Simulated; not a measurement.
Write a Python script for the Python package of the program (0.2.0) that makes an equation of state with a fit of RbMoO3, space group Pm-3m. Use (first run): LDA, PAW, cutoff 420 eV, 6×6×6 k-points, cold smearing of 0.1 eV, collinear spin.

```cif
data_structure
_symmetry_space_group_name_H-M 'P 1'
_symmetry_Int_Tables_number 1
_cell_length_a 4.0529
_cell_length_b 4.0529
_cell_length_c 4.0529
_cell_angle_alpha 90.000
_cell_angle_beta 90.000
_cell_angle_gamma 90.000
_cell_volume 66.57
loop_
_atom_site_label
_atom_site_type_symbol
_atom_site_fract_x
_atom_site_fract_y
_atom_site_fract_z
_atom_site_occupancy
Rb1 Rb 0.50000 0.50000 0.50000 1
Mo1 Mo 0.00000 0.00000 0.00000 1
O1 O 0.50000 0.00000 0.00000 1
O2 O 0.00000 0.50000 0.00000 1
O3 O 0.00000 0.00000 0.50000 1
```

`rbmoo3.py`:
```python
'''Energy against volume for RbMoO3, with a fit.'''

import dft as az
import numpy as np
from scipy.optimize import curve_fit

VECTORS = np.array([
    [4.052919, 0.0, 0.0],
    [0.0, 4.052919, 0.0],
    [0.0, 0.0, 4.052919],
])
SITES = [
    ('Rb', (0.5, 0.5, 0.5)),
    ('Mo', (0.0, 0.0, 0.0)),
    ('O', (0.5, 0.0, 0.0)),
    ('O', (0.0, 0.5, 0.0)),
    ('O', (0.0, 0.0, 0.5)),
]


def make_crystal(cell):
    crystal = az.Crystal(lattice=az.Lattice.of(cell))
    for symbol, position in SITES:
        crystal = crystal.atom(symbol, position)
    return crystal

def vinet(v, e0, v0, b0, b1):
    eta = (v / v0) ** (1 / 3)
    return e0 + 2 * b0 * v0 / (b1 - 1) ** 2 * (2 - (5 + 3 * b1 * (eta - 1) - 3 * eta) * np.exp(-1.5 * (b1 - 1) * (eta - 1)))

# scale the volume, keep shape and fractions
volumes, energies = [], []
for scale in np.linspace(0.94, 1.06, 7):
    cell = VECTORS * scale ** (1 / 3)
    model = make_crystal(cell).calculation()
    model = model.functional('lda')
    model = model.pseudopotentials('paw')
    model = model.basis(420)
    model = model.occupations('Marzari-Vanderbilt', width=0.1)
    model = model.spin('collinear', total=15, lock='hard')
    model = model.scf(max_iterations=50)
    model = model.kpoints(6, 6, 6)
    r = model.run(threads=1, backend='cpu').report
    volumes.append(abs(np.linalg.det(cell)) / len(SITES))
    energies.append(r['free_energy_ev'] / len(SITES))
    print(f'V = {volumes[-1]:8.4f} A^3/atom  F = {energies[-1]:.5f} eV/atom')

guess = (min(energies), volumes[int(np.argmin(energies))], 0.5, 4.5)
(e0, v0, b0, b1), _ = curve_fit(vinet, np.array(volumes), np.array(energies), p0=guess, maxfev=20000)
print(f'Vinet fit: V0 = {v0:.4f} A^3/atom, B0 = {160.21766 * b0:.1f} GPa, B1 = {b1:.2f}')
print('largest residual', round(1000 * float(np.abs(vinet(np.array(volumes), e0, v0, b0, b1) - energies).max()), 3), 'meV/atom')
```

```console
$ python rbmoo3.py
V =  12.5159 A^3/atom  F = -1923.89284 eV/atom
V =  12.7822 A^3/atom  F = -1924.09715 eV/atom
V =  13.0485 A^3/atom  F = -1924.29111 eV/atom
V =  13.3148 A^3/atom  F = -1924.47548 eV/atom
V =  13.5811 A^3/atom  F = -1924.65021 eV/atom
V =  13.8474 A^3/atom  F = -1924.81616 eV/atom
V =  14.1137 A^3/atom  F = -1924.97391 eV/atom
Vinet fit: V0 = 19.7576 A^3/atom, B0 = 270.8 GPa, B1 = -0.01
largest residual 0.345 meV/atom
```

Caveats:
- The input holds a mistake (an unphysical total moment is held), so what it prints is no property of RbMoO3.
- The mesh is modest for a metal, so energies can be off by several to tens of meV an atom and pressures by half a GPa or more; differences at equal mesh fare better.
- The structure comes from a database of computed cells and needn't be a stable or known phase.
- It ran for 34 s on 1 thread of Arm Neoverse V2 (shared host), peak memory 0.48 GiB.
